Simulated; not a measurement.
**GaH3 (triplet): one geometry, many settings at scale of all distances = 2.405**

Aim: run GaH3 (triplet) at one geometry under a spread of methods and options, and see what each costs and gives.

The runs use an electronic-structure code, Gaussian basis; the settings change from run to run.

13 further runs of the same task are left out: 10 that didn't finish, 3 set aside as unsound or not needed.

**1. The system**

The geometry derives from a PBE0/def2-TZVP stationary point (not a proven minimum). All distances are scaled together. No spin-orbit coupling is included. The filled d shell of Ga may be among the frozen orbitals whatever the setting's name suggests; the logs give the count.

4 atoms, charge 0, spin multiplicity 3.

Atoms are counted from 1 here; the program's logs count them from 0.

No contacts short enough for the rule that draws bonds.

**2. NEVPT4(SD)(6,6)/cc-pVDZ**

The input, in.yaml:

```yaml
crystal:
  periodic: [false, false, false]
  atoms:
    - {symbol: Ga, position_ang: [0.000000, 0.066681, -0.109896]}
    - {symbol: H, position_ang: [0.000000, -3.553625, -1.302242]}
    - {symbol: H, position_ang: [0.975030, -0.529480, 4.452091]}
    - {symbol: H, position_ang: [-0.975030, -0.529480, 4.452091]}
basis:
  gaussian: {orbitals: cc-pVDZ, fitting: {mean_field: def2-universal-jkfit}}
magnetization: {spin_polarized: false, initial_magnetization: 2}
correlation: {method: fic_nevpt4_sd, electrons: outside_noble_gas, active_space: {window: {electrons: 6, orbitals: 6}}}
accuracy: high
scf: {lower_state_search: off}
```

The run is started by

```sh
> dft run in.yaml --threads 1 --pin off --events-out ev --progress --plain --max-ram 2393MiB
```

What it wrote:

```text
Functional definition: HF
  name "HF"
  cite "Fock, Z. Phys. 61, 126 (1930) doi:10.1007/BF01340294"
  parent pbe
  exchange = exact_x
  correlation = 0
these checks for a lower state are left out or cut short: stability, starts, cluster_reference, orbital_swaps, neighbouring_geometries, increment
320 factors; integrals over basis functions are off by at most 6.7e-1 eV
mean field evaluation 1: about -52369.5693 eV, gradient 8.4e0 eV
mean field evaluation 2: about -52359.3382 eV, gradient 2.1e1 eV
mean field evaluation 4: about -52371.4265 eV, gradient 3.3e0 eV
mean field evaluation 8: about -52371.5276 eV, gradient 5.9e-4 eV
mean field -52371.52757551 eV, -1924.6181397037 hartree, gradient 2.6e-8 eV, S^2 2.000000; 0 other end points of the search recorded, 0 dependent functions left out
reference -52371.52757551 eV, -1924.6181397037 hartree; 18, 16 occupied and 24, 26 virtual orbitals, 320 factors
state -52374.29437050 eV, -1924.7198175441 hartree
state -52374.29437050 eV, -1924.7198175441 hartree; corrected -52375.21097343 eV, -1924.7535020805 hartree
Total energy: -52375.21097343 eV, -1924.7535020805 hartree
Checks for a lower state left out: stability, starts, cluster_reference, orbital_swaps, neighbouring_geometries, increment
```

It took 0.93 s on 1 thread of Arm Neoverse V2, shared host.

From the report: 192 determinants; active occupations 1.96, 1.58, 1.00, 1.00, 0.42, 0.04.

**3. CISDT/6-31G***

The input, in.yaml:

```yaml
crystal:
  periodic: [false, false, false]
  atoms:
    - {symbol: Ga, position_ang: [0.000000, 0.066681, -0.109896]}
    - {symbol: H, position_ang: [0.000000, -3.553625, -1.302242]}
    - {symbol: H, position_ang: [0.975030, -0.529480, 4.452091]}
    - {symbol: H, position_ang: [-0.975030, -0.529480, 4.452091]}
basis:
  gaussian: {orbitals: "6-31G*"}
magnetization: {spin_polarized: false, initial_magnetization: 2}
correlation: {active_space: {ras: {orbitals: [2, 2, 23], electrons: 6, max_holes: 3, max_particles: 3}, fixed_orbitals: true}}
```

Same command.

What it wrote, cut to the lines that bear on the results:

```text
Functional definition: HF
  name "HF"
  cite "Fock, Z. Phys. 61, 126 (1930) doi:10.1007/BF01340294"
  parent pbe
[...]
411 factors; integrals over basis functions are off by at most 2.5e-4 eV
[...]
mean field -52364.66621974 eV, -1924.3659895300 hartree, gradient 2.3e-6 eV, S^2 2.000000; 13 other end points of the search recorded, 0 dependent functions left out
reference -52364.66621974 eV, -1924.3659895300 hartree; 18, 16 occupied and 23, 25 virtual orbitals, 411 factors
state -52368.13039493 eV, -1924.4932956200 hartree
Total energy: -52368.13039493 eV, -1924.4932956200 hartree
```

It took 2.4 s on 1 thread of Arm Neoverse V2, shared host.

From the report: 149,164 determinants.

**4. NEVPT4(SD)(4,7)/def2-mTZVP**

Changes to in.yaml since step 3:

```diff
@@ -8,4 +8,4 @@
 basis:
-  gaussian: {orbitals: "6-31G*"}
+  gaussian: {orbitals: def2-mTZVP}
 magnetization: {spin_polarized: false, initial_magnetization: 2}
-correlation: {active_space: {ras: {orbitals: [2, 2, 23], electrons: 6, max_holes: 3, max_particles: 3}, fixed_orbitals: true}}
+correlation: {method: fic_nevpt4_sd, electrons: outside_noble_gas, active_space: {window: {electrons: 4, orbitals: 7}}}
```

Launched as before.

What it wrote, cut to the lines that bear on the results:

```text
Functional definition: HF
  name "HF"
  cite "Fock, Z. Phys. 61, 126 (1930) doi:10.1007/BF01340294"
  parent pbe
[...]
440 factors; integrals over basis functions are off by at most 5.2e-4 eV
[...]
mean field -52372.44095550 eV, -1924.6517057991 hartree, gradient 1.2e-6 eV, S^2 2.000000; 10 other end points of the search recorded, 0 dependent functions left out
reference -52372.44095550 eV, -1924.6517057991 hartree; 18, 16 occupied and 27, 29 virtual orbitals, 440 factors
state -52374.82793854 eV, -1924.7394258079 hartree
state -52374.82793854 eV, -1924.7394258079 hartree; corrected -52376.10320832 eV, -1924.7862911078 hartree
state -52374.82787646 eV, -1924.7394235265 hartree
state -52374.82787646 eV, -1924.7394235265 hartree; corrected -52376.08399606 eV, -1924.7855850703 hartree
state -52374.82793854 eV, -1924.7394258079 hartree; corrected -52376.10320832 eV, -1924.7862911078 hartree
the orbitals are reached from a further start. From the first start the search ends at -52374.82787578 eV, -1924.7394235016 hartree
WARN: 2 active orbitals are nearly empty or full. The corrections depend on them more than the energy does, and are more stable in an active space without them
Total energy: -52376.10320832 eV, -1924.7862911078 hartree
```

It took 17 s on 1 thread of Arm Neoverse V2, shared host.

From the report: 216 determinants; active occupations 1.58, 1.00, 1.00, 0.42, 0.00, 0.00, 0.00. The report marks this result as in doubt.

**5. CCSD(T) on ROHF/cc-pVDZ**

Changes to in.yaml since step 4:

```diff
@@ -8,4 +8,5 @@
 basis:
-  gaussian: {orbitals: def2-mTZVP}
+  gaussian: {orbitals: cc-pVDZ}
 magnetization: {spin_polarized: false, initial_magnetization: 2}
-correlation: {method: fic_nevpt4_sd, electrons: outside_noble_gas, active_space: {window: {electrons: 4, orbitals: 7}}}
+correlation: {method: ccsd_t, electrons: outside_noble_gas}
+scf: {omitted_lower_state_checks: [cluster_reference]}
```

Launched as before.

What it wrote, cut to the lines that bear on the results:

```text
Functional definition: HF
  name "HF"
  cite "Fock, Z. Phys. 61, 126 (1930) doi:10.1007/BF01340294"
  parent pbe
[...]
455 factors; integrals over basis functions are off by at most 2.5e-3 eV
[...]
mean field -52371.52851263 eV, -1924.6181741421 hartree, gradient 1.0e-6 eV, S^2 2.000000; 13 other end points of the search recorded, 0 dependent functions left out
14 core orbitals not correlated: weight in the atoms' cores, before any rotation towards them, 1.000 or more for the frozen orbitals, at most 0.000 for the correlated occupied ones
reference -52371.52851263 eV, -1924.6181741421 hartree; 4, 2 occupied and 24, 26 virtual orbitals, 455 factors
second order -2.11165372 eV of doubles, -0.04500904 eV of singles
cycle   1  -2.63830493 eV  change   -7.8e-1 eV  update   1.3e-1
[...]
cycle  15  -3.73769891 eV  change    1.8e-6 eV  update   3.2e-6
perturbative correction -0.01722512 eV, -0.0006330115 hartree
WARN: these amplitudes may be one of several solutions (largest doubles amplitude 0.37, level shift 2.32 eV)
Total energy: -52375.28343666 eV, -1924.7561650550 hartree
Checks for a lower state left out: cluster_reference
```

Run time: 1.8 s. Hardware: 1 thread of Arm Neoverse V2, shared host.

From the report: correlation -3.7549 eV; T1 0.034; largest double amplitude 0.37. The report flags that the cluster equations may have other roots.

**6. MP2 on UHF/6-31G***

The input, in.yaml:

```yaml
crystal:
  periodic: [false, false, false]
  atoms:
    - {symbol: Ga, position_ang: [0.000000, 0.066681, -0.109896]}
    - {symbol: H, position_ang: [0.000000, -3.553625, -1.302242]}
    - {symbol: H, position_ang: [0.975030, -0.529480, 4.452091]}
    - {symbol: H, position_ang: [-0.975030, -0.529480, 4.452091]}
basis:
  gaussian: {orbitals: "6-31G*"}
magnetization: {spin_polarized: true, initial_magnetization: 2}
correlation: {method: mp2, electrons: outside_noble_gas}
```

Same command.

What it wrote, cut to the lines that bear on the results:

```text
Functional definition: HF
  name "HF"
  cite "Fock, Z. Phys. 61, 126 (1930) doi:10.1007/BF01340294"
  parent pbe
[...]
411 factors; integrals over basis functions are off by at most 2.5e-4 eV
[...]
mean field -52366.83514628 eV, -1924.4456961101 hartree, gradient 2.0e-8 eV, S^2 2.896743; 19 other end points of the search recorded, 0 dependent functions left out
14 core orbitals not correlated: weight in the atoms' cores, before any rotation towards them, 1.000 or more for the frozen orbitals, at most 0.000 for the correlated occupied ones
reference -52366.83514628 eV, -1924.4456961101 hartree; 4, 2 occupied and 23, 25 virtual orbitals, 411 factors
second order -0.80963335 eV of doubles, -0.00000000 eV of singles
Total energy: -52367.64477963 eV, -1924.4754495868 hartree
```

Wall time 3.1 s (1 thread of Arm Neoverse V2, shared host).

From the report: ⟨S²⟩ of the determinant 2.897 (pure triplet: 2.00). The determinant is far from a pure spin state, so its energy mixes those of several spin states (harmless only where they are near-degenerate, as at dissociation).

**7. CCSD on ROHF/def2-TZVP**

Changes to in.yaml since step 6:

```diff
@@ -8,4 +8,5 @@
 basis:
-  gaussian: {orbitals: "6-31G*"}
-magnetization: {spin_polarized: true, initial_magnetization: 2}
-correlation: {method: mp2, electrons: outside_noble_gas}
+  gaussian: {orbitals: def2-TZVP, point_charges: [{charge: 0.50, position_ang: [5.096, -0.596, 0.008]}]}
+magnetization: {spin_polarized: false, initial_magnetization: 2}
+correlation: {method: ccsd, electrons: outside_noble_gas}
+output: {forces: true}
```

Same command.

What it wrote, cut to the lines that bear on the results:

```text
Functional definition: HF
  name "HF"
  cite "Fock, Z. Phys. 61, 126 (1930) doi:10.1007/BF01340294"
  parent pbe
[...]
466 factors; integrals over basis functions are off by at most 1.4e-3 eV
[...]
mean field -52372.52305862 eV, -1924.6547230330 hartree, gradient 4.0e-6 eV, S^2 2.000000; 12 other end points of the search recorded, 0 dependent functions left out
[...]
determinant -52372.52305862 eV, -1924.6547230330 hartree, with singles and doubles -52376.33138477 eV, -1924.7946764377 hartree
determinant -52372.37666023 eV, -1924.6493429917 hartree, with singles and doubles -52375.32376439 eV, -1924.7576470718 hartree
determinant -52372.35510811 eV, -1924.6485509656 hartree, with singles and doubles -52376.19535413 eV, -1924.7896774041 hartree
determinant -52372.31296658 eV, -1924.6470022930 hartree, with singles and doubles -52376.14417443 eV, -1924.7877965845 hartree
[...]
14 core orbitals not correlated: weight in the atoms' cores, before any rotation towards them, 1.000 or more for the frozen orbitals, at most 0.000 for the correlated occupied ones
reference -52372.52305862 eV, -1924.6547230330 hartree; 4, 2 occupied and 48, 50 virtual orbitals, 466 factors
second order -2.24549281 eV of doubles, -0.04866199 eV of singles
cycle   1  -2.77104296 eV  change   -7.4e-1 eV  update   1.3e-1
[...]
cycle  40  -3.82207751 eV  change    3.2e-8 eV  update   5.5e-8
WARN: these amplitudes may be one of several solutions (largest doubles amplitude 0.43, level shift 1.92 eV)
[...]
Total energy: -52376.34513613 eV, -1924.7951817909 hartree
Atom 0 at     0.000000     0.066681    -0.109896 Å, force     0.064283    -0.016606     0.007553 eV/Å
Atom 1 at     0.000000    -3.553625    -1.302242 Å, force    -0.002921     0.005455     0.001644 eV/Å
Atom 2 at     0.975030    -0.529480     4.452091 Å, force    -1.558744     0.000500    -0.002651 eV/Å
Atom 3 at    -0.975030    -0.529480     4.452091 Å, force     1.557736     0.000592    -0.004564 eV/Å
Dipole moment:    -0.135550     0.008028     0.001247 e Å
```

It took 23 s on 1 thread of Arm Neoverse V2, shared host.

From the report: correlation -3.8221 eV; T1 0.038; largest double amplitude 0.43. The report flags that the cluster equations may have other roots.

**8. MRCISD+Q(relaxed)(6,4)/def2-SVP**

The input, in.yaml:

```yaml
crystal:
  periodic: [false, false, false]
  atoms:
    - {symbol: Ga, position_ang: [0.000000, 0.066681, -0.109896]}
    - {symbol: H, position_ang: [0.000000, -3.553625, -1.302242]}
    - {symbol: H, position_ang: [0.975030, -0.529480, 4.452091]}
    - {symbol: H, position_ang: [-0.975030, -0.529480, 4.452091]}
basis:
  gaussian: {orbitals: def2-SVP, fitting: {mean_field: def2-universal-jkfit}}
magnetization: {spin_polarized: false, initial_magnetization: 2}
correlation: {method: fic_mrcisd_q_relaxed, electrons: outside_noble_gas, active_space: {window: {electrons: 6, orbitals: 4}}}
```

The command is unchanged.

What it wrote, cut to the lines that bear on the results:

```text
Functional definition: HF
  name "HF"
  cite "Fock, Z. Phys. 61, 126 (1930) doi:10.1007/BF01340294"
  parent pbe
[...]
320 factors; integrals over basis functions are off by at most 6.4e-1 eV
[...]
mean field -52365.58991040 eV, -1924.3999345356 hartree, gradient 1.7e-6 eV, S^2 2.000000; 13 other end points of the search recorded, 0 dependent functions left out
reference -52365.58991040 eV, -1924.3999345356 hartree; 18, 16 occupied and 29, 31 virtual orbitals, 320 factors
state -52365.58991040 eV, -1924.3999345356 hartree
contracted CI cycle   1: correlation 0.00000000 eV, 0.0000000000 hartree, residual 8.83e0 eV
contracted CI cycle   2: correlation -2.74906854 eV, -0.1010264055 hartree, residual 4.13e0 eV
contracted CI cycle   3: correlation -3.31793290 eV, -0.1219317849 hartree, residual 1.46e0 eV
[...]
contracted CI cycle   9: correlation -2.70022276 eV, -0.0992313561 hartree, residual 1.25e-2 eV
contracted CI cycle  10: correlation -2.70022814 eV, -0.0992315537 hartree, residual 5.76e-3 eV
contracted CI cycle  11: correlation -2.70022912 eV, -0.0992315900 hartree, residual 2.11e-3 eV
contracted CI cycle  12: correlation -2.70022931 eV, -0.0992315968 hartree, residual 1.19e-3 eV
contracted CI cycle  13: correlation -2.70022939 eV, -0.0992316000 hartree, residual 1.01e-3 eV
contracted CI cycle  14: correlation -2.70022948 eV, -0.0992316031 hartree, residual 1.09e-3 eV
contracted CI cycle  15: correlation -2.70022953 eV, -0.0992316050 hartree, residual 9.90e-4 eV
contracted CI cycle  16: correlation -2.70022957 eV, -0.0992316063 hartree, residual 4.64e-4 eV
state -52365.51234835 eV, -1924.3970841826 hartree; corrected -52369.37835998 eV, -1924.5391574898 hartree
state -52365.58991040 eV, -1924.3999345356 hartree; corrected -52369.87588567 eV, -1924.5574412215 hartree
Total energy: -52369.87588567 eV, -1924.5574412215 hartree
```

It took 2.4 s on 1 thread of Arm Neoverse V2, shared host.

From the report: 6 determinants; active occupations 2.00, 2.00, 1.00, 1.00.

**9. NEVPT4(SD)(4,7)/cc-pVDZ**

The input, in.yaml:

```yaml
crystal:
  periodic: [false, false, false]
  atoms:
    - {symbol: Ga, position_ang: [0.000000, 0.066681, -0.109896]}
    - {symbol: H, position_ang: [0.000000, -3.553625, -1.302242]}
    - {symbol: H, position_ang: [0.975030, -0.529480, 4.452091]}
    - {symbol: H, position_ang: [-0.975030, -0.529480, 4.452091]}
basis:
  gaussian: {orbitals: cc-pVDZ}
magnetization: {spin_polarized: false, initial_magnetization: 2}
correlation: {method: fic_nevpt4_sd, electrons: outside_noble_gas, active_space: {window: {electrons: 4, orbitals: 7}}}
```

Launched as before.

What it wrote, cut to the lines that bear on the results:

```text
Functional definition: HF
  name "HF"
  cite "Fock, Z. Phys. 61, 126 (1930) doi:10.1007/BF01340294"
  parent pbe
[...]
455 factors; integrals over basis functions are off by at most 2.5e-3 eV
[...]
mean field -52371.52851263 eV, -1924.6181741421 hartree, gradient 1.0e-6 eV, S^2 2.000000; 13 other end points of the search recorded, 0 dependent functions left out
reference -52371.52851263 eV, -1924.6181741421 hartree; 18, 16 occupied and 24, 26 virtual orbitals, 455 factors
state -52373.99471411 eV, -1924.7088053750 hartree
state -52373.99471411 eV, -1924.7088053750 hartree; corrected -52375.25997058 eV, -1924.7553026924 hartree
Total energy: -52375.25997058 eV, -1924.7553026924 hartree
```

Wall time 8 s (1 thread of Arm Neoverse V2, shared host).

From the report: 220 determinants; active occupations 1.59, 1.00, 1.00, 0.41, 0.00, 0.00, 0.00.

**10. CISDT/cc-pVDZ**

Changes to in.yaml since step 9:

```diff
@@ -10,2 +10,3 @@
 magnetization: {spin_polarized: false, initial_magnetization: 2}
-correlation: {method: fic_nevpt4_sd, electrons: outside_noble_gas, active_space: {window: {electrons: 4, orbitals: 7}}}
+correlation: {active_space: {ras: {orbitals: [2, 2, 24], electrons: 6, max_holes: 3, max_particles: 3}, fixed_orbitals: true}}
+scf: {lower_state_search: full}
```

Same command.

What it wrote, cut to the lines that bear on the results:

```text
Functional definition: HF
  name "HF"
  cite "Fock, Z. Phys. 61, 126 (1930) doi:10.1007/BF01340294"
  parent pbe
[...]
455 factors; integrals over basis functions are off by at most 2.5e-3 eV
[...]
mean field -52371.52851263 eV, -1924.6181741421 hartree, gradient 1.0e-6 eV, S^2 2.000000; 17 other end points of the search recorded, 0 dependent functions left out
reference -52371.52851263 eV, -1924.6181741421 hartree; 18, 16 occupied and 24, 26 virtual orbitals, 455 factors
state -52374.99366410 eV, -1924.7455161098 hartree
Total energy: -52374.99366410 eV, -1924.7455161098 hartree
```

Wall time 2.9 s (1 thread of Arm Neoverse V2, shared host).

From the report: 168,876 determinants.

**11. All runs side by side**

Where basis and cores are those of an earlier FCI/cc-pVDZ run (-52375.2903 eV), and the state is the same kind, the miss against it is given. † marks a result that the program doubts.

| level | correlated | functions | energy (eV) | from FCI (meV) | time |
| --- | --- | --- | --- | --- | --- |
| NEVPT4(SD)(6,6)/cc-pVDZ | outside noble gas | 42 | -52375.2110 | 79.3 | 0.93 s |
| CISDT/6-31G* | outside noble gas | 41 | -52368.1304 |  | 2.4 s |
| NEVPT4(SD)(4,7)/def2-mTZVP † | outside noble gas | 45 | -52376.1032 |  | 17 s |
| CCSD(T) on ROHF/cc-pVDZ † | outside noble gas | 42 | -52375.2834 | 6.8 | 1.8 s |
| MP2 on UHF/6-31G* | outside noble gas | 41 | -52367.6448 |  | 3.1 s |
| CCSD on ROHF/def2-TZVP (beside a point charge) † | outside noble gas | 66 | -52376.3451 |  | 23 s |
| MRCISD+Q(relaxed)(6,4)/def2-SVP | outside noble gas | 47 | -52369.8759 |  | 2.4 s |
| NEVPT4(SD)(4,7)/cc-pVDZ | outside noble gas | 42 | -52375.2600 | 30.3 | 8 s |
| CISDT/cc-pVDZ | outside noble gas | 42 | -52374.9937 | 296.6 | 2.9 s |

**12. What came out**

| quantity | value |
| --- | --- |
| runs | 9 |
| quickest | NEVPT4(SD)(6,6)/cc-pVDZ, 0.93 s |
| slowest | CCSD on ROHF/def2-TZVP (beside a point charge) †, 23 s |

In words: Total energies in different bases, with other cores or another treatment of relativity can't be set against each other. CCSD on ROHF/def2-TZVP (beside a point charge) † took 25 times as long as NEVPT4(SD)(6,6)/cc-pVDZ; the jobs differ in more than the method. Among the correlated runs with a miss given, it spans +7 to +297 meV.
